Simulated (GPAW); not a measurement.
Ti3Ag:

```
CELL_PARAMETERS angstrom
4.09881 0.00000 0.00000
0.00000 4.09881 0.00000
0.00000 0.00000 4.09881
ATOMIC_POSITIONS crystal
Ag 0.00000 0.00000 0.00000
Ti 0.00000 0.50000 0.50000
Ti 0.50000 0.00000 0.50000
Ti 0.50000 0.50000 0.00000
```

The cell comes from a database or a generator and needn't be the stable form of this composition.

- Program: GPAW 26.7.0
- Task: relaxation of cell and atoms
- Functional: PBEsol
- Potentials or basis: PAW data sets generated in the run's folder for this functional
- Cutoff: 600 eV
- Basis: pw
- k mesh: 6 × 6 × 6
- Occupations: fermi-dirac, width 0.05 eV
- Spin: no spin polarisation

At the start: pressure -5.6 GPa; volume 17.22 Å³/atom.

Problem. Where does the relaxation end?

Solution. Over 4 steps the energy falls by 11.6 meV/atom and the volume is 16.41 Å³/atom (-4.7 %); space group Pm-3m (No. 221, to 0.05 Å).

The path:
```tsv
step	energy change (eV)	largest force (eV/Å)	pressure (GPa)	volume (Å³)
1	0.0000	0.0000	-5.59	68.86
2	-0.0128	0.0000	-4.91	68.42
3	-0.0458	0.0000	0.31	65.47
4	-0.0466	0.0000	-0.01	65.63
```

Final structure:
```cif
data_structure
_symmetry_space_group_name_H-M 'P 1'
_symmetry_Int_Tables_number 1
_cell_length_a 4.0337
_cell_length_b 4.0337
_cell_length_c 4.0337
_cell_angle_alpha 90.000
_cell_angle_beta 90.000
_cell_angle_gamma 90.000
_cell_volume 65.63
loop_
_atom_site_label
_atom_site_type_symbol
_atom_site_fract_x
_atom_site_fract_y
_atom_site_fract_z
_atom_site_occupancy
Ag1 Ag 0.00000 0.00000 0.00000 1
Ti1 Ti 0.00000 0.50000 0.50000 1
Ti2 Ti 0.50000 0.00000 0.50000 1
Ti3 Ti 0.50000 0.50000 0.00000 1
```

Caveat: the real-space grid changes only in steps as the cell moves.

Run time: the PBEsol cell relaxation behind this (4 atoms in its input) took 2.6 min (wall time) on one thread of Arm Neoverse V2. The host was shared with other jobs.
